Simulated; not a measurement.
Crystal: IrRh3.

```
Ir Rh
1.0
    -1.90678    1.90678    3.81949
     1.90678   -1.90678    3.81949
     1.90678    1.90678   -3.81949
Ir Rh
1 3
Cartesian
  0.0000 0.0000 0.0000
  0.0000 0.0000 3.8195
  1.9068 0.0000 1.9097
  0.0000 1.9068 1.9097
```

The cell comes from a database or a generator and needn't be the stable form of this composition.

Base run:

- Program: an electronic-structure code
- Functional: PBEsol
- Potentials or basis: all-electron LAPW, scalar-relativistic
- Cutoff: 281 eV
- Density cutoff: 1124 eV
- Basis error allowed: 0.001 eV/atom
- k mesh: 10 × 10 × 10
- Occupations: fermi-dirac, width 0.05 eV
- Spin: no spin polarisation

Its results: pressure -5.9 GPa.

Question: The run is repeated on the same cell with these changes: functional from PBEsol to LDA; basis error allowed from 0.001 eV/atom to 0.002 eV/atom. What comes out?

Answer: Pressure -11.8 GPa.

Not every run made on this cell is shown here.

Wall times with 4 atoms in the input: PBEsol single point, 1.9 min; LDA band structure, 2 min. They ran on 2 threads of Arm Neoverse V1. Each time covers all that its run computed. The hosts were shared, so the times are rough. The program was a development build.
